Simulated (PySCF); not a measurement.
**SbTe: edits of the settings**

Aim: run a base script for SbTe, then edit it and compare.

The runs use PySCF 2.14.0; method and basis as typed in the scripts.

5 further runs of the same task are left out: 5 that didn't finish.

### 1 The starting structure

SbTe: 2 atoms, charge 0, spin multiplicity 2.

Bond lengths: Sb1–Te2 2.685 Å.

### 2 The run that the others are compared with

Contents of input.py:

```python
from pyscf import gto, dft

mol = gto.M(
    atom='Sb 0 0 0; Te 0 0 2.685',
    basis='crenbl',
    ecp={'Sb': 'crenbl', 'Te': 'crenbl'},
    charge=0,
    spin=1,
    verbose=4,
)
mf = dft.UKS(mol, xc='scan')
mf.kernel()
mf.dip_moment()
print('orbital energies (hartree):', [e[max(0, n-3):n+3].round(4) for e, n in zip(mf.mo_energy, mol.nelec)])
```

The run is started by

```
$ OMP_NUM_THREADS=1 python input.py
```

The log of this run is left out.

Base result: E(SCF) = -178.322779 Eh, ⟨S²⟩ = 0.853, μ = 1.51 D.

The bond length is a typed value, not an optimised one.

### 3 Core potential off

Edit 1 changes core potential: on → off. The core potential changes with it: totals don't compare.

Changes to input.py since step 2:

```diff
@@ -5,3 +5,2 @@
     basis='crenbl',
-    ecp={'Sb': 'crenbl', 'Te': 'crenbl'},
     charge=0,
```

The run is started by

```
$ OMP_NUM_THREADS=1 python input.py
```

Output:

```text
PySCF version 2.14.0

[INPUT] verbose = 4
[INPUT] num. atoms = 2
[INPUT] num. electrons = 103
[INPUT] charge = 0
[INPUT] spin (= nelec alpha-beta = 2S) = 1
[INPUT] symmetry False subgroup None
[INPUT] Mole.unit = angstrom
[INPUT] Symbol           X                Y                Z      unit          X                Y                Z       unit  Magmom
[INPUT]  1 Sb     0.000000000000   0.000000000000   0.000000000000 AA    0.000000000000   0.000000000000   0.000000000000 Bohr   0.0
[INPUT]  2 Te     0.000000000000   0.000000000000   2.685000000000 AA    0.000000000000   0.000000000000   5.073914644457 Bohr   0.0

nuclear repulsion = 522.673356931039
number of shells = 20
number of NR pGTOs = 64
number of NR cGTOs = 64
basis = crenbl
ecp = {}

WARN: ECP not specified. The basis set crenbl include an ECP. Recommended ECP: CRENBL.

******** <class 'pyscf.dft.uks.UKS'> ********
method = UKS
initial guess = minao
damping factor = 0
level_shift factor = 0
DIIS = <class 'pyscf.scf.diis.CDIIS'>
diis_start_cycle = 1
diis_space = 8
diis_damp = 0
SCF conv_tol = 1e-09
SCF conv_tol_grad = None
SCF max_cycles = 50
direct_scf = True
direct_scf_tol = 1e-13
number electrons alpha = 52  beta = 51
XC library pyscf.dft.libxc version 7.0.0
    S. Lehtola, C. Steigemann, M. J.T. Oliveira, and M. A.L. Marques.,  SoftwareX 7, 1–5 (2018)
XC functionals = scan
    J. Sun, A. Ruzsinszky, and J. P. Perdew.,  Phys. Rev. Lett. 115, 036402 (2015)
    J. Sun, A. Ruzsinszky, and J. P. Perdew.,  Phys. Rev. Lett. 115, 036402 (2015)
radial grids:
    Treutler-Ahlrichs [JCP 102, 346 (1995); DOI:10.1063/1.469408] (M4) radial grids

becke partition: Becke, JCP 88, 2547 (1988); DOI:10.1063/1.454033
pruning grids: <function nwchem_prune>
grids dens level: 3
symmetrized grids: False
atomic radii adjust function: <function treutler_atomic_radii_adjust>
small_rho_cutoff = 0
Set gradient conv threshold to 3.16228e-05
tot grids = 43920
init E= -2024.63208221874
[... the frontier-level lines of each cycle are left out ...]

cycle= 1 E= -2877.88953944586  delta_E= -853  |g|= 4.33  |ddm|=  272
cycle= 2 E= -2875.53497450322  delta_E= 2.35  |g|= 4.06  |ddm|=  159
cycle= 3 E= -2906.80232085401  delta_E= -31.3  |g|= 0.813  |ddm|= 47.9
cycle= 4 E= -2906.77725759953  delta_E= 0.0251  |g|= 0.555  |ddm|= 21.1
cycle= 5 E= -2907.32628020422  delta_E= -0.549  |g|= 0.289  |ddm|= 17.8
cycle= 6 E= -2907.50728591063  delta_E= -0.181  |g|= 0.0224  |ddm|= 9.87
cycle= 7 E= -2907.50787841914  delta_E= -0.000593  |g|= 0.00846  |ddm|= 1.29
cycle= 8 E= -2907.50800342485  delta_E= -0.000125  |g|= 0.00152  |ddm|= 0.214
cycle= 9 E= -2907.50800926567  delta_E= -5.84e-06  |g|= 0.000586  |ddm|= 0.044
cycle= 10 E= -2907.50801052548  delta_E= -1.26e-06  |g|= 0.000111  |ddm|= 0.0241
cycle= 11 E= -2907.50801067394  delta_E= -1.48e-07  |g|= 4.75e-05  |ddm|= 0.0174
cycle= 12 E= -2907.50801070412  delta_E= -3.02e-08  |g|= 4.41e-05  |ddm|= 0.0114
cycle= 13 E= -2907.50801076005  delta_E= -5.59e-08  |g|= 3.68e-05  |ddm|= 0.0258
cycle= 14 E= -2907.5080108702  delta_E= -1.1e-07  |g|= 1.43e-05  |ddm|= 0.0983
cycle= 15 E= -2907.50801087228  delta_E= -2.07e-09  |g|= 3.08e-06  |ddm|= 0.0112
cycle= 16 E= -2907.50801087236  delta_E= -7.91e-11  |g|= 6.96e-07  |ddm|= 0.00168
Extra cycle  E= -2907.50801087235  delta_E= 1.82e-12  |g|= 6.28e-07  |ddm|= 0.000112
converged SCF energy = -2907.50801087235  <S^2> = 0.75091114  2S+1 = 2.0009109
Dipole moment(X, Y, Z, Debye):  0.00000,  0.00000, -0.74159
orbital energies (hartree): [array([-0.2242, -0.1826, -0.1193, -0.1151, -0.0409,  0.67  ]), array([-0.2244, -0.2067, -0.1788, -0.1068, -0.0841, -0.0352])]
```

Run time: 12 s. Hardware: 1 thread of Arm Neoverse V2, shared host.

The core potential (off) was meant as a poor choice, so the numbers below may not describe SbTe as the base run means it. Result: E(SCF) = -2907.508011 Eh, ⟨S²⟩ = 0.751, μ = 0.74 D.

No relativity is included for the heavy element.

### 4 Lengths in bohr

Edit 2 changes length unit: angstrom → bohr; bond length: 2.685 Å → 2.685 bohr.

Changes to input.py since step 2:

```diff
@@ -8,2 +8,3 @@
     spin=1,
+    unit='bohr',
     verbose=4,
```

The run is started by

```
$ OMP_NUM_THREADS=1 python input.py
```

Output:

```text
[... 4 set-up lines left out, the same as in an earlier log ...]
[INPUT] num. electrons = 31
[... 3 set-up lines left out, the same as in an earlier log ...]
[INPUT] Mole.unit = bohr
[... 2 set-up lines left out, the same as in an earlier log ...]
[INPUT]  2 Te     0.000000000000   0.000000000000   1.420840811320 AA    0.000000000000   0.000000000000   2.685000000000 Bohr   0.0
[... 1 set-up line left out, the same as in an earlier log ...]
nuclear repulsion = 89.3854748603352
[... 4 set-up lines left out, the same as in an earlier log ...]
ecp = {'Sb': 'crenbl', 'Te': 'crenbl'}
[... 15 set-up lines left out, the same as in an earlier log ...]
number electrons alpha = 16  beta = 15
[... 16 set-up lines left out, the same as in an earlier log ...]
init E= -161.411300182003

[... the frontier-level lines of each cycle are left out ...]

cycle= 1 E= -174.549973508012  delta_E= -13.1  |g|= 2.32  |ddm|= 7.71
cycle= 2 E= -174.906216991138  delta_E= -0.356  |g|= 1.95  |ddm|= 35.4
cycle= 3 E= -176.053755651441  delta_E= -1.15  |g|= 0.157  |ddm|=   14
cycle= 4 E= -176.064519795357  delta_E= -0.0108  |g|= 0.0493  |ddm|= 1.99
cycle= 5 E= -176.065427163695  delta_E= -0.000907  |g|= 0.0201  |ddm|= 0.512
cycle= 6 E= -176.065661160766  delta_E= -0.000234  |g|= 0.0021  |ddm|= 0.195
cycle= 7 E= -176.065663372723  delta_E= -2.21e-06  |g|= 0.000576  |ddm|= 0.0224
cycle= 8 E= -176.065663575215  delta_E= -2.02e-07  |g|= 8.37e-05  |ddm|= 0.00698
cycle= 9 E= -176.065663589896  delta_E= -1.47e-08  |g|= 3.24e-05  |ddm|= 0.00236
cycle= 10 E= -176.065663597321  delta_E= -7.43e-09  |g|= 3.09e-05  |ddm|= 0.00133
[... 15 lines of further cycles left out ...]
cycle= 26 E= -176.065664077642  delta_E= -2.76e-08  |g|= 4.63e-05  |ddm|= 0.0171
cycle= 27 E= -176.065664079132  delta_E= -1.49e-09  |g|= 6.47e-05  |ddm|= 0.00565
cycle= 28 E= -176.065664076534  delta_E= 2.6e-09  |g|= 6.9e-05  |ddm|= 0.00399
cycle= 29 E= -176.065664027115  delta_E= 4.94e-08  |g|= 4.39e-05  |ddm|= 0.027
cycle= 30 E= -176.065663933535  delta_E= 9.36e-08  |g|= 3.15e-05  |ddm|= 0.025
cycle= 31 E= -176.065663980725  delta_E= -4.72e-08  |g|= 3.11e-05  |ddm|= 0.0114
cycle= 32 E= -176.065664011045  delta_E= -3.03e-08  |g|= 2.54e-05  |ddm|= 0.00825
cycle= 33 E= -176.065664082466  delta_E= -7.14e-08  |g|= 1.2e-05  |ddm|= 0.0349
cycle= 34 E= -176.065664083665  delta_E= -1.2e-09  |g|= 1.48e-06  |ddm|= 0.00312
cycle= 35 E= -176.065664083808  delta_E= -1.44e-10  |g|= 2.83e-06  |ddm|= 0.00295
Extra cycle  E= -176.065664083818  delta_E= -9.61e-12  |g|= 7.89e-07  |ddm|= 3.87e-05
converged SCF energy = -176.065664083818  <S^2> = 0.75349759  2S+1 = 2.0034945
Dipole moment(X, Y, Z, Debye): -0.00000, -0.00000,  0.83881
orbital energies (hartree): [array([-0.3643, -0.1852, -0.1034, -0.0917,  0.0983,  0.1807]), array([-0.3701, -0.3475, -0.176 , -0.0803, -0.0511,  0.1118])]
```

Run time: 21 s. Hardware: 1 thread of Arm Neoverse V2, shared host.

The length unit (bohr) was meant as a poor choice, so the numbers below may not describe SbTe as the base run means it. Result: E(SCF) = -176.065664 Eh, ⟨S²⟩ = 0.753, μ = 0.84 D (reversed against the base).

### 5 Smearing width 0.2 hartree

Edit 3 changes smearing width: none → 0.2 hartree.

Changes to input.py since step 2:

```diff
@@ -1,2 +1,2 @@
-from pyscf import gto, dft
+from pyscf import gto, dft, scf
 
@@ -11,2 +11,3 @@
 mf = dft.UKS(mol, xc='scan')
+mf = scf.addons.smearing_(mf, sigma=0.2, method='fermi')
 mf.kernel()
```

The run is started by

```
$ OMP_NUM_THREADS=1 python input.py
```

Output:

```text
[... 13 set-up lines left out, the same as in an earlier log ...]
nuclear repulsion = 47.300756283352
[... 6 set-up lines left out, the same as in an earlier log ...]
******** <class 'pyscf.scf.smearing.SmearingUKS'> ********
method = SmearingUKS
[... 29 set-up lines left out, the same as in an earlier log ...]
init E= -165.202569694254
    sigma = 0.2  Optimized mu = -0.794832088609  entropy = 14.8955236468
    Total E(T) = -176.009808117169  Free energy = -178.988912846521  E0 = -177.499360481845
cycle= 1 E= -176.009808117169  delta_E= -10.8  |g|= 3.31  |ddm|= 7.47
    sigma = 0.2  Optimized mu = -0.0434153131632  entropy = 16.7187453935
    Total E(T) = -176.129865103698  Free energy = -179.473614182404  E0 = -177.801739643051
cycle= 2 E= -176.129865103698  delta_E= -0.12  |g|= 2.28  |ddm|= 20.5
    sigma = 0.2  Optimized mu = -0.228189142259  entropy = 15.9720044169
    Total E(T) = -176.928400938849  Free energy = -180.122801822222  E0 = -178.525601380536
cycle= 3 E= -176.928400938849  delta_E= -0.799  |g|= 0.27  |ddm|= 9.07
    sigma = 0.2  Optimized mu = -0.213783704897  entropy = 15.9923781953
    Total E(T) = -176.930999206437  Free energy = -180.129474845506  E0 = -178.530237025971
cycle= 4 E= -176.930999206437  delta_E= -0.0026  |g|= 0.17  |ddm|= 1.92
    sigma = 0.2  Optimized mu = -0.216612547214  entropy = 16.0443263537
    Total E(T) = -176.922544729189  Free energy = -180.131409999931  E0 = -178.52697736456
cycle= 5 E= -176.922544729189  delta_E= 0.00845  |g|= 0.132  |ddm|= 1.06
    sigma = 0.2  Optimized mu = -0.21794811751  entropy = 16.0131024692
    Total E(T) = -176.931796175933  Free energy = -180.134416669779  E0 = -178.533106422856
cycle= 6 E= -176.931796175933  delta_E= -0.00925  |g|= 0.00703  |ddm|= 0.518
    sigma = 0.2  Optimized mu = -0.218327737938  entropy = 16.0113919721
    Total E(T) = -176.932143245581  Free energy = -180.134421640007  E0 = -178.533282442794
cycle= 7 E= -176.932143245581  delta_E= -0.000347  |g|= 0.00394  |ddm|= 0.0224
    sigma = 0.2  Optimized mu = -0.218338472741  entropy = 16.0125807706
    Total E(T) = -176.931908579616  Free energy = -180.13442473373  E0 = -178.533166656673
cycle= 8 E= -176.931908579616  delta_E= 0.000235  |g|= 0.000263  |ddm|= 0.0153
    sigma = 0.2  Optimized mu = -0.218316116941  entropy = 16.0125789768
    Total E(T) = -176.931908951478  Free energy = -180.134424746838  E0 = -178.533166849158
cycle= 9 E= -176.931908951478  delta_E= -3.72e-07  |g|= 6.36e-05  |ddm|= 0.000698
    sigma = 0.2  Optimized mu = -0.218317862073  entropy = 16.0125464958
    Total E(T) = -176.931915448322  Free energy = -180.134424747478  E0 = -178.5331700979
cycle= 10 E= -176.931915448322  delta_E= -6.5e-06  |g|= 2.44e-05  |ddm|= 0.000389
    sigma = 0.2  Optimized mu = -0.218318204479  entropy = 16.0125498685
    Total E(T) = -176.931914773884  Free energy = -180.134424747587  E0 = -178.533169760736
cycle= 11 E= -176.931914773884  delta_E= 6.74e-07  |g|= 2.02e-06  |ddm|= 0.000103
    sigma = 0.2  Optimized mu = -0.218318097847  entropy = 16.0125501583
    Total E(T) = -176.931914715922  Free energy = -180.134424747588  E0 = -178.533169731755
cycle= 12 E= -176.931914715922  delta_E= 5.8e-08  |g|= 1.21e-07  |ddm|= 5.54e-06
    sigma = 0.2  Optimized mu = -0.218318099755  entropy = 16.0125500832
    Total E(T) = -176.931914730954  Free energy = -180.134424747588  E0 = -178.533169739271
cycle= 13 E= -176.931914730954  delta_E= -1.5e-08  |g|= 2.38e-08  |ddm|= 5.78e-07
    sigma = 0.2  Optimized mu = -0.218318100026  entropy = 16.0125500846
    Total E(T) = -176.931914730665  Free energy = -180.134424747588  E0 = -178.533169739127
cycle= 14 E= -176.931914730665  delta_E= 2.89e-10  |g|= 8.48e-09  |ddm|= 4.36e-08
    sigma = 0.2  Optimized mu = -0.218318099933  entropy = 16.0125500887
    Total E(T) = -176.931914729844  Free energy = -180.134424747588  E0 = -178.533169738716
Extra cycle  E= -176.931914729844  delta_E= 8.22e-10  |g|= 1.64e-08  |ddm|= 7.46e-08
converged SCF energy = -176.931914729844  <S^2> = -7.8159701e-14  2S+1 = 1
Dipole moment(X, Y, Z, Debye):  0.00000, -0.00000,  3.01905
orbital energies (hartree): [array([-0.2865, -0.2865, -0.1717, -0.1717, -0.0928,  0.1957]), array([-0.3026, -0.2865, -0.2865, -0.1717, -0.1717, -0.0928])]
```

Wall time 11 s (1 thread of Arm Neoverse V2, shared host).

The smearing width (0.2 hartree) was meant as a poor choice, so the numbers below may not describe SbTe as the base run means it. Result: E(SCF) = -176.931915 Eh, 14 cycles, ⟨S²⟩ = 0.000, μ = 3.02 D (reversed against the base).

Smearing with one chemical potential does not keep the typed spin. The energy is that at the smeared occupations, without the entropy term. Smearing with one chemical potential need not keep the typed spin, and ⟨S²⟩ has no meaning at fractional occupations. Both spins end with the same levels: the smearing has lost the typed open shell.

### 6 Comparison

```tsv
run	E(SCF) (hartree)	from base (eV)	cycles	gap, α spin (eV)	SCF dipole (D)
base	-178.322779	0	21	0.25	1.51
core potential off (poor choice)	-2907.508011	not comparable	16	0.11	0.74
lengths in bohr (poor choice)	-176.065664	not comparable	35	0.32	0.84
smearing width 0.2 hartree (poor choice)	-176.931915	not comparable	14	n/a	3.02
```

Distance from each run's final energy (log10 hartree) by cycle:

```tsv
run	cycle 1	cycle 2	cycle 3	cycle 5	cycle 8	cycle 12
base	0.1	0.3	0.0	-0.8	-3.2	-4.1
core potential off (poor choice)	1.5	1.5	-0.2	-0.7	-5.1	-6.8
lengths in bohr (poor choice)	0.2	0.1	-1.9	-3.6	-6.3	-6.3
smearing width 0.2 hartree (poor choice)	0.0	-0.1	-2.5	-2.0	-5.2	-7.9
```

**Reading.** Rows marked «poor choice» come from settings spoiled on purpose.
